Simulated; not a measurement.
# MnNiO2 (P4/mmm): a series of runs

Runs on MnNiO2. Level: PBEsol+U. Tasks: band structure.

Program: an electronic-structure code. These are calculated values, not measurements. Logs are shortened: lines on timing, memory, paths and dates and some standing lists are left out, and cuts for length are marked.

## 1. Starting point

Symmetry: P4/mmm, No. 123, tetragonal system. The conventional cell has a = 3.094 Å, b = 3.094 Å, c = 4.374 Å, α = 90.00°, β = 90.00°, γ = 90.00°. Around Ni (site symmetry 4/mmm) lie 6 O at 2.19 Å. Around Mn (site symmetry 4/mmm) lie 6 O at 2.19 Å. O (site symmetry 4/mmm) is surrounded by 2 Ni at 2.19 Å and 4 Mn at 2.19 Å. O (site symmetry 4/mmm) has 2 Mn at 2.19 Å and 4 Ni at 2.19 Å as nearest neighbours.

The cell comes from a database or a generator and needn't be the stable form of this composition.

## 2. Band structure, PBEsol+U, collinear spin, ferromagnetic start

The input, input.yaml:

```yaml
crystal:
  lattice:
    - [3.094437, 0.0, 0.0]
    - [0.0, 3.094437, 0.0]
    - [0.0, 0.0, 4.374087]
  atoms:
    - { symbol: Ni, position: [0.0, 0.0, 0.0], spin: 1.0 }
    - { symbol: Mn, position: [0.5, 0.5, 0.5], spin: 4.0 }
    - { symbol: O, position: [0.0, 0.0, 0.5] }
    - { symbol: O, position: [0.5, 0.5, 0.0] }
hamiltonian:
  xc: pbesol
  pseudopotentials: { kind: paw }
  hubbard:
    sites:
      - { species: Mn, l: d, u_eff: 3.0 }
      - { species: Ni, l: d, u_eff: 3.0 }
magnetization:
  spin_polarized: true
kpoints:
  mp_grid: { grid: [9, 9, 6] }
  band_path:
    path:
      - [[0.0, 0.0, 0.0], [0.0, 0.5, 0.0], [0.5, 0.5, 0.0], [0.0, 0.0, 0.0], [0.0, 0.0, 0.5], [0.0, 0.5, 0.5], [0.5, 0.5, 0.5], [0.0, 0.0, 0.5]]
      - [[0.0, 0.5, 0.0], [0.0, 0.5, 0.5]]
      - [[0.5, 0.5, 0.0], [0.5, 0.5, 0.5]]
    npoints: 14
scf:
  occupations: { method: fermi_dirac, width: 0.05 }
  n_extra_bands: 10
output:
  forces: true
  stress: true
  eigenvalues: true
  fatbands: false
```

Potentials or basis: built-in PAW.

On the command line:

```console
> dft run input.yaml --threads 2 --pin off --max-ram 5632MiB --backend cpu --events-out ev --progress --plain --runs-dir out
```

Output:

```text
Warning: RAYON_NUM_THREADS=2 ignored (pool sized by the plan → 2); use --threads N
Ni: projections on atomic orbitals take those of the free atom [Ne] 3s2 3p6 3d8 4s2, of charge +0.00 (hamiltonian.pseudopotentials.projection_atoms); the dataset's partial waves leave at most 1.6e-6 of an orbital's norm unspanned inside its sphere
Mn: projections on atomic orbitals take those of the free atom [Ne] 3s2 3p6 3d5 4s2, of charge +0.00 (hamiltonian.pseudopotentials.projection_atoms); the dataset's partial waves leave at most 9.0e-7 of an orbital's norm unspanned inside its sphere
O: projections on atomic orbitals take those of the free atom [He] 2s2 2p4, of charge +0.00 (hamiltonian.pseudopotentials.projection_atoms); the dataset's partial waves leave at most 1.9e-8 of an orbital's norm unspanned inside its sphere
scf.n_extra_bands = 10 over 23 filled bands (N_el = 45.0): the run solves 33 bands
Engine: dft, aarch64-unknown-linux-gnu
Pseudopotentials: kind: paw
Pseudopotential: Ni, paw, valence charge 18, recommended cutoff 420 eV (normal), Ni.paw
Pseudopotential: Mn, paw, valence charge 15, recommended cutoff 420 eV (normal), Mn.paw
Pseudopotential: O, paw, valence charge 6, recommended cutoff 420 eV (normal), O.paw
Functional definition: PBEsol
  exchange = pbesol_x
  correlation = pbesol_c
Crystal: 4 atoms, lattice volume = 41.884 Å³
Basis set: ecut = 420 eV, 823 PW (Γ), exchange–correlation on 48×48×60 points (8 copies of the dense FFT grid, shifted against one another)
Bands: 33, of which v1, the nominal top of the filled ones, is band 23 counted from 1 (22 counted from 0)
Symmetry: 16 space group operations
Space group: P4/mmm (ITA 123), of the structure as read, at distance tolerance 3.5e-5 Å
Magnetic group: BNS 123.339 (UNI 999), of the structure as read, at distance tolerance 3.5e-5 Å
k-points: 60 of 486
Non-local potential: Ni, projectors of the file, l = 0: 3, l = 1: 2, l = 2: 3, l = 3: 1
Non-local potential: Mn, projectors of the file, l = 0: 3, l = 1: 2, l = 2: 3, l = 3: 1
Non-local potential: O, projectors of the file, l = 0: 2, l = 1: 2, l = 2: 1
PAW form: soft (Blöchl's): semilocal exchange-correlation on the pseudo side does not see the compensation charge
PAW frozen core: Ni, regenerated for the run's functional, and the local potential with it (the file was generated under x = pbe(κ = 0.804, μ = 0.2195149727645171), c = pbe(β = 0.06672455060314922))
PAW frozen core: Mn, regenerated for the run's functional, and the local potential with it (the file was generated under x = pbe(κ = 0.804, μ = 0.2195149727645171), c = pbe(β = 0.06672455060314922))
PAW frozen core: O, regenerated for the run's functional, and the local potential with it (the file was generated under x = pbe(κ = 0.804, μ = 0.2195149727645171), c = pbe(β = 0.06672455060314922))
PAW one-centre angular grid: Ni, 590 points (default); XC on 64 Gauss nodes
PAW one-centre angular grid: Mn, 590 points (default); XC on 64 Gauss nodes
PAW one-centre angular grid: O, 110 points (default); XC on 64 Gauss nodes
Initial density: superposition of atomic densities (chi_scale 0.1, normalization cell, long waves kept (reshape's long-wave potential 0.02 eV rms))
Starting moments: Σ|m| = 5 μB on 2 of 4 sites
Initial wavefunctions: pseudopotential atomic-orbital guess
Functional: x = pbesol(κ = 0.804, μ = 0.12345679012345678), c = pbesol(β = 0.046)
SCF iter   1: F=—  HF=-10797.111086 eV  |F-HF|=—  |Δ(HF+E_count)|=         —  Δρ=2.29e-1 (↑1.53e-1 ↓2.29e-1)  dr2=4.67e1  dr2_m=1.64e0  M=4.390 μB ∫|m|=4.456 μB  β_m=0.30  ethr=3.10e-3  ⟨swp⟩=4.6  Hψ=13726  notcnv=0  defer=23
[... 14 lines left out ...]
SCF iter  12: F=—  HF=-10792.300487 eV  |F-HF|=—  |Δ(HF+E_count)|=   2.49e-3  Δρ=3.99e-3 (↑2.27e-3 ↓3.99e-3)  dr2=4.98e-3  dr2_m=1.88e-3  M=6.780 μB ∫|m|=6.785 μB  β_m=0.81  ethr=5.38e-5  ⟨swp⟩=1.8  Hψ=5355  notcnv=0  defer=436
SCF iter  13: F=—  HF=-10792.301271 eV  |F-HF|=—  |Δ(HF+E_count)|=   7.84e-4  Δρ=3.82e-3 (↑1.71e-3 ↓3.82e-3)  dr2=6.53e-3  dr2_m=1.14e-3  M=6.766 μB ∫|m|=6.771 μB  β_m=0.90  ethr=1.11e-5  ⟨swp⟩=2.5  Hψ=5186  notcnv=0  defer=436
SCF iter  14: F=—  HF=-10792.300601 eV  |F-HF|=—  |Δ(HF+E_count)|=   6.71e-4  Δρ=6.92e-4 (↑5.72e-4 ↓6.92e-4)  dr2=2.10e-4  dr2_m=5.91e-5  M=6.776 μB ∫|m|=6.781 μB  β_m=0.89  ethr=1.11e-5  ⟨swp⟩=2.1  Hψ=4791  notcnv=0  defer=436
SCF iter  15: F=—  HF=-10792.300620 eV  |F-HF|=—  |Δ(HF+E_count)|=   1.93e-5  Δρ=5.08e-4 (↑2.34e-4 ↓5.08e-4)  dr2=1.03e-4  dr2_m=2.40e-5  M=6.778 μB ∫|m|=6.783 μB  β_m=0.94  ethr=4.66e-7  ⟨swp⟩=2.0  Hψ=5960  notcnv=0  defer=436
SCF iter  16: F=—  HF=-10792.300694 eV  |F-HF|=—  |Δ(HF+E_count)|=   7.43e-5  Δρ=4.92e-4 (↑2.80e-4 ↓4.92e-4)  dr2=1.00e-4  dr2_m=1.44e-5  M=6.776 μB ∫|m|=6.780 μB  β_m=0.90  ethr=2.29e-7  ⟨swp⟩=2.0  Hψ=5847  notcnv=0  defer=436
SCF iter  17: F=—  HF=-10792.300781 eV  |F-HF|=—  |Δ(HF+E_count)|=   8.71e-5  Δρ=6.08e-4 (↑3.25e-4 ↓6.08e-4)  dr2=2.04e-4  dr2_m=3.73e-5  M=6.768 μB ∫|m|=6.773 μB  β_m=0.97  ethr=2.22e-7  ⟨swp⟩=2.0  Hψ=6228  notcnv=0  defer=436
SCF iter  18: F=—  HF=-10792.300790 eV  |F-HF|=—  |Δ(HF+E_count)|=   8.81e-6  Δρ=4.04e-4 (↑1.85e-4 ↓4.04e-4)  dr2=1.15e-4  dr2_m=9.50e-6  M=6.768 μB ∫|m|=6.773 μB  β_m=0.87  ethr=2.22e-7  ⟨swp⟩=2.0  Hψ=5880  notcnv=0  defer=436
SCF iter  19: F=—  HF=-10792.300774 eV  |F-HF|=—  |Δ(HF+E_count)|=   1.62e-5  Δρ=8.21e-5 (↑8.21e-5 ↓7.00e-5)  dr2=7.53e-6  dr2_m=1.02e-6  M=6.770 μB ∫|m|=6.775 μB  β_m=0.87  ethr=2.22e-7  ⟨swp⟩=2.3  Hψ=4975  notcnv=0  defer=436
SCF iter  20: F=—  HF=-10792.300772 eV  |F-HF|=—  |Δ(HF+E_count)|=   1.89e-6  Δρ=2.59e-5 (↑1.08e-5 ↓2.59e-5)  dr2=2.41e-7  dr2_m=6.53e-8  M=6.771 μB ∫|m|=6.776 μB  β_m=0.94  ethr=1.67e-8  ⟨swp⟩=2.2  Hψ=5492  notcnv=0  defer=436
iter 21 met the thresholds in force, and the SCF goes on: an eigenvalue changes by 1.06 meV, over its tolerance of 0.50 meV (output.eigenvalues, Limitations)
SCF iter  21: F=-10792.300772 eV  HF=-10792.300772 eV  |F-HF|=3.40e-8  |Δ(HF+E_count)|=   2.86e-7  Δρ=1.07e-5 (↑5.47e-6 ↓1.07e-5)  dr2=5.33e-8  dr2_m=1.08e-8  M=6.771 μB ∫|m|=6.776 μB  β_m=0.89  ethr=2.22e-10  ⟨swp⟩=9.8  Hψ=19826  notcnv=0
iter 22 met the thresholds in force, and the SCF goes on: an eigenvalue changes by 1.48 meV, over its tolerance of 0.50 meV (output.eigenvalues, Limitations)
SCF iter  22: F=-10792.300772 eV  HF=-10792.300772 eV  |F-HF|=5.17e-8  |Δ(HF+E_count)|=   3.25e-8  Δρ=1.18e-5 (↑5.21e-6 ↓1.18e-5)  dr2=6.58e-8  dr2_m=1.23e-8  M=6.771 μB ∫|m|=6.776 μB  β_m=1.00  ethr=1.18e-10  ⟨swp⟩=2.5  Hψ=13830  notcnv=0
Mixer restart at iter 22: flushing history
SCF iter  23: F=-10792.300770 eV  HF=-10792.300773 eV  |F-HF|=2.55e-6  |Δ(HF+E_count)|=   3.12e-7  Δρ=6.62e-5 (↑3.29e-5 ↓6.62e-5)  dr2=2.75e-6  dr2_m=3.09e-7  M=6.771 μB ∫|m|=6.776 μB  β_m=1.00  ethr=1.18e-10  ⟨swp⟩=2.4  Hψ=6363  notcnv=0  κ⁻¹=1.0e0(r=1)
SCF iter  24: F=-10792.300772 eV  HF=-10792.300772 eV  |F-HF|=1.16e-8  |Δ(HF+E_count)|=   3.16e-7  Δρ=4.97e-6 (↑2.97e-6 ↓4.97e-6)  dr2=1.58e-8  dr2_m=2.46e-9  M=6.771 μB ∫|m|=6.776 μB  ethr=1.18e-10  ⟨swp⟩=2.0  Hψ=13332  notcnv=0
SCF 1 converged in 24 iterations: F = -10792.300772 eV  dr2 = 1.58e-8
NSCF: frozen V_eff on 129 k-points
SCF converged after 24 iterations
an eigenvalue changed by more than its tolerance at an iteration that met the thresholds in force, so the SCF went on 2 times, its first undamped step at iteration 22: the last check found none over its tolerance
Magnetization: 6.7707 μB (25.8854 up, 19.1146 down)
Absolute magnetization: 6.7745 μB (∫|ρ↑−ρ↓|, with the PAW one-centre terms)
Spin contamination: 0.0257 ħ² per cell (⟨S²⟩ above its minimum at these occupations)
Per-site moments (μB) at R_I (Å): [(1.5948007742823798, 0.9021554437500001), (4.1631483689191615, 0.9021554437500001), (0.18658092301335058, 0.9021554437500001), (0.22157177000602288, 0.9021554437500001)]
Free energy (F): -10792.300772 eV
Harris-Foulkes:  -10792.300772 eV  (|F-HF|=1.16e-8)
Internal energy: -10792.290539 eV  (E = F + TS)
E sigma→0 (E₀):  -10792.295656 eV
Entropy (-TS):   -0.010233 eV (-2.558 meV/atom)
Fermi energy:    12.904639 eV
--- Per-component energies (eV) ---
  E_band       = -636.875618
  E_kinetic    = 920.366607
  E_local      = -6438.283338  (includes V_loc(G=0)·N_el)
  E_nonlocal   = 997.702673
  E_hartree    = 2621.116885
  E_xc         = -335.942757
  E_vxc        = -432.016646  (∫ρ·V_xc dr)
  E_hubbard    = 1.087149  (on-site DFT+U / exact-exchange correction)
  E_vhub       = -18.286383  (the Hubbard potential's part of the band-sum identity)
  E_paw        = -3180.908470  (= ΣΔE_a)
  E_vpaw       = -908.592643  (= ΣTr[D̂ρ^β])
  E_aug_tail   = 0.005043  (compensation charges beyond the density's cutoff)
  E_ewald      = -5377.871846
  E_core_change = 0.437515  (= ΣΔE_core)
  E_smearing   = -0.010233  (= −TS)
  E_closure    = 0.000000  (closes the sum)
  Σ components = -10792.300772   (vs F -10792.300772, Δ=0.00e0)
--- Forces (eV/Å), atoms counted from 1 ---
  atom   1  Ni    -0.00000000     0.00000000     0.00000000
  atom   2  Mn     0.00000000    -0.00000000    -0.00000000
  atom   3  O      0.00000000     0.00000000     0.00000000
  atom   4  O     -0.00000000    -0.00000000    -0.00000000
  max |Σ_I F_I| component: 1.41e-28 eV/Å
--- Stress (GPa, compression-positive) ---
       -7.485024       0.000000      -0.000000
        0.000000      -7.485024       0.000000
       -0.000000       0.000000      -7.521915
  P = ⅓ Tr σ = -7.4973 GPa (-74.973 kbar)
--- Band table (eV; the first three rows and the last of 120) ---
  k-point 0 ↑: bands = ["-91.9760", "-68.1464", "-52.5438", "-52.5438", "-52.4114", "-37.0222", "-37.0170", "-37.0170", "-6.7910", "-5.7882", "6.3414", "7.4478", "7.5549", "7.8528", "8.2672", "8.2672", "8.2992", "8.7237", "8.7237", "9.3868", "9.4145", "9.4145", "9.8025", "9.8844", "9.8844", "9.8972", "13.0014", "17.9888", "21.7368", "23.7002", "27.2747", "27.2747", "28.2334"]
  k-point 1 ↑: bands = ["-91.9760", "-68.1465", "-52.5438", "-52.5438", "-52.4114", "-37.0224", "-37.0171", "-37.0171", "-6.7050", "-5.8272", "6.0831", "7.5011", "7.5455", "7.5585", "8.1893", "8.1893", "8.2420", "8.5283", "8.5283", "9.3295", "9.3825", "9.5981", "9.5981", "10.0321", "10.0321", "10.4824", "13.7504", "18.0908", "21.8187", "23.8035", "27.0800", "27.2105", "27.2105"]
  k-point 2 ↑: bands = ["-91.9759", "-68.1465", "-52.5439", "-52.5439", "-52.4114", "-37.0229", "-37.0171", "-37.0171", "-6.4819", "-5.9552", "5.7805", "6.6976", "7.5658", "7.6460", "8.0597", "8.0597", "8.0895", "8.2717", "8.2717", "9.3737", "9.3811", "9.8407", "9.8407", "10.2943", "10.2943", "10.8474", "15.3031", "17.9576", "22.5332", "24.1136", "25.8256", "27.1272", "27.1272"]
  k-point 59 ↓: bands = ["-89.9790", "-63.2377", "-50.5703", "-50.5703", "-50.5201", "-32.2427", "-32.2425", "-32.1999", "-5.2245", "-5.0312", "7.1104", "7.2871", "7.3093", "7.6047", "8.1703", "8.5158", "10.0268", "10.1288", "10.1369", "13.2774", "13.7105", "16.0521", "16.0878", "16.7926", "17.2387", "17.5343", "19.9825", "22.1883", "22.5546", "22.7977", "22.8990", "23.0636", "24.9383"]
Occupation matrices written to <dir>
```

Run time: 17 s. Hardware: 2 threads of Arm Neoverse V2, shared host; peak memory 0.5 GiB.

What came out:

```
Free energy            : -10792.3008 eV
Pressure               : -7.5 GPa
Band gap on the k mesh : none (metal or under the smearing width)
Net moment             : 6.77 μB per cell
Absolute moment        : 6.77 μB per cell
Site moments           : Ni +1.59; Mn +4.16; O +0.19, +0.22 μB
```

Levels at the corners of the path, in eV from the Fermi level:
Spin up:
| point | band 23 | band 24 | band 25 | band 26 | band 27 | band 28 | band 29 | band 30 |
| --- | --- | --- | --- | --- | --- | --- | --- | --- |
| Γ | -3.10 | -3.02 | -3.02 | -3.01 | 0.10 | 5.08 | 8.83 | 10.80 |
| X | -2.42 | -2.21 | -1.33 | 0.15 | 5.36 | 5.64 | 9.00 | 9.41 |
| M | -3.57 | -3.17 | -3.10 | -2.82 | 4.22 | 5.91 | 8.82 | 8.82 |
| Γ | -3.10 | -3.02 | -3.02 | -3.01 | 0.10 | 5.08 | 8.83 | 10.80 |
| Z | -2.97 | -2.49 | -2.49 | -1.93 | 3.64 | 4.38 | 11.50 | 11.55 |
| R | -1.13 | -1.07 | 0.21 | 0.28 | 4.18 | 4.23 | 7.91 | 8.82 |
| A | -3.08 | -2.90 | -2.83 | -1.24 | 6.39 | 8.08 | 9.01 | 9.01 |
| Z | -2.97 | -2.49 | -2.49 | -1.93 | 3.64 | 4.38 | 11.50 | 11.55 |
| X | -2.42 | -2.21 | -1.33 | 0.15 | 5.36 | 5.64 | 9.00 | 9.41 |
| R | -1.13 | -1.07 | 0.21 | 0.28 | 4.18 | 4.23 | 7.91 | 8.82 |
| M | -3.57 | -3.17 | -3.10 | -2.82 | 4.22 | 5.91 | 8.82 | 8.82 |
| A | -3.08 | -2.90 | -2.83 | -1.24 | 6.39 | 8.08 | 9.01 | 9.01 |
Spin down:
```csv
point,band 16,band 17,band 18,band 19,band 20,band 21,band 22,band 23
Γ,-3.33,-2.64,-2.64,-2.64,-0.18,-0.06,0.79,1.72
X,-4.07,-3.25,-2.73,-2.16,0.08,1.87,3.35,3.57
M,-3.77,-3.77,-3.65,-2.91,-0.05,0.33,2.68,2.68
Γ,-3.33,-2.64,-2.64,-2.64,-0.18,-0.06,0.79,1.72
Z,-3.29,-3.29,-2.30,-2.30,-0.04,0.17,1.67,3.21
R,-4.19,-2.68,-2.63,-2.41,1.69,1.83,3.82,3.83
A,-4.50,-2.91,-2.78,-2.78,0.34,0.72,3.13,3.13
Z,-3.29,-3.29,-2.30,-2.30,-0.04,0.17,1.67,3.21
X,-4.07,-3.25,-2.73,-2.16,0.08,1.87,3.35,3.57
R,-4.19,-2.68,-2.63,-2.41,1.69,1.83,3.82,3.83
M,-3.77,-3.77,-3.65,-2.91,-0.05,0.33,2.68,2.68
A,-4.50,-2.91,-2.78,-2.78,0.34,0.72,3.13,3.13
```

Eigenvalues of the final occupation matrices:
```tsv
site	spin	trace	eigenvalues
site 1	1	4.99	1.00 1.00 1.00 1.00 1.00
site 1	2	3.40	0.17 0.25 0.99 0.99 0.99
site 2	1	4.93	0.97 0.97 1.00 1.00 1.00
site 2	2	0.32	0.04 0.04 0.04 0.10 0.10
```

Caveat: the magnetic or orbital state may not be the lowest; the pressure holds a Pulay correction of +0.7 GPa for the finite cutoff; only a ferromagnetic start was run, and an antiferromagnetic order may lie lower in energy; the PAW data sets come from PBE, with cores solved anew for the run's functional, which leaves a small shift of forces and pressure. The state reached can hang on the start; a lower one may exist.

## 3. Band structure, PBEsol+U, collinear spin, ferromagnetic start

input.yaml: that of step 2 with these lines changed.

```diff
@@ -15,4 +15,4 @@
     sites:
-      - { species: Mn, l: d, u_eff: 3.0 }
-      - { species: Ni, l: d, u_eff: 3.0 }
+      - { species: Mn, l: d, u_eff: 4.0 }
+      - { species: Ni, l: d, u_eff: 4.0 }
 magnetization:
@@ -34,2 +34,2 @@
   eigenvalues: true
-  fatbands: false
+  fatbands: true
```

Potentials or basis: built-in PAW.

On the command line:

```console
> dft run input.yaml --threads 2 --pin off --max-ram 5632MiB --backend cpu --events-out ev --progress --plain --runs-dir out
```

It took 37 s on 2 threads of Arm Neoverse V2, shared host; peak memory 0.95 GiB.

It converged, with:

```yaml
Free_energy: -10791.9654 eV
Pressure: -5.6 GPa
Band_gap_on_the_k_mesh: none (metal or under the smearing width)
Net_moment: 6.90 μB per cell
Absolute_moment: 6.90 μB per cell
Site_moments: Ni +1.66; Mn +4.21; O +0.18, +0.22 μB
```

Stress tensor (GPa, compression positive):
```
-5.32  0.00  0.00
 0.00 -5.32  0.00
 0.00  0.00 -6.02
```

Levels at the corners of the path, in eV from the Fermi level:
Spin up:
```
point  band 24  band 25  band 26  band 27  band 28  band 29
    Γ    -3.01    -3.01    -3.01    -0.01     4.98     8.78
    X    -2.49    -1.64     0.01     5.27     5.57     8.90
    M    -3.58    -3.55    -3.23     3.97     5.91     8.77
    Γ    -3.01    -3.01    -3.01    -0.01     4.98     8.78
    Z    -2.70    -2.70    -2.19     3.53     4.34    11.33
    R    -1.35     0.07     0.10     4.05     4.16     7.78
    A    -3.37    -3.23    -1.49     6.21     8.07     8.97
    Z    -2.70    -2.70    -2.19     3.53     4.34    11.33
    X    -2.49    -1.64     0.01     5.27     5.57     8.90
    R    -1.35     0.07     0.10     4.05     4.16     7.78
    M    -3.58    -3.55    -3.23     3.97     5.91     8.77
    A    -3.37    -3.23    -1.49     6.21     8.07     8.97
```
Spin down:
| point | band 16 | band 17 | band 18 | band 19 | band 20 | band 21 | band 22 | band 23 |
| --- | --- | --- | --- | --- | --- | --- | --- | --- |
| Γ | -3.79 | -2.65 | -2.64 | -2.64 | -0.17 | 0.04 | 0.68 | 2.25 |
| X | -4.20 | -3.92 | -3.46 | -2.65 | 0.27 | 1.75 | 3.85 | 4.04 |
| M | -3.79 | -3.77 | -3.77 | -3.69 | 0.17 | 0.22 | 3.15 | 3.15 |
| Γ | -3.79 | -2.65 | -2.64 | -2.64 | -0.17 | 0.04 | 0.68 | 2.25 |
| Z | -3.37 | -3.37 | -2.61 | -2.61 | -0.16 | 0.29 | 2.21 | 3.52 |
| R | -4.20 | -3.28 | -3.11 | -3.07 | 1.72 | 1.82 | 4.35 | 4.39 |
| A | -4.49 | -3.79 | -3.37 | -3.37 | 0.22 | 0.87 | 3.64 | 3.64 |
| Z | -3.37 | -3.37 | -2.61 | -2.61 | -0.16 | 0.29 | 2.21 | 3.52 |
| X | -4.20 | -3.92 | -3.46 | -2.65 | 0.27 | 1.75 | 3.85 | 4.04 |
| R | -4.20 | -3.28 | -3.11 | -3.07 | 1.72 | 1.82 | 4.35 | 4.39 |
| M | -3.79 | -3.77 | -3.77 | -3.69 | 0.17 | 0.22 | 3.15 | 3.15 |
| A | -4.49 | -3.79 | -3.37 | -3.37 | 0.22 | 0.87 | 3.64 | 3.64 |

Eigenvalues of the final occupation matrices:
```csv
site,spin,trace,eigenvalues
site 1,1,4.99,1.00 1.00 1.00 1.00 1.00
site 1,2,3.33,0.16 0.19 0.99 0.99 1.00
site 2,1,4.96,0.98 0.98 1.00 1.00 1.00
site 2,2,0.29,0.03 0.03 0.03 0.09 0.09
```

Caveat: the magnetic or orbital state may not be the lowest; the pressure holds a Pulay correction of +0.7 GPa for the finite cutoff; only a ferromagnetic start was run, and an antiferromagnetic order may lie lower in energy; the PAW data sets come from PBE, with cores solved anew for the run's functional, which leaves a small shift of forces and pressure.

(Continued in part 2 of 2.)
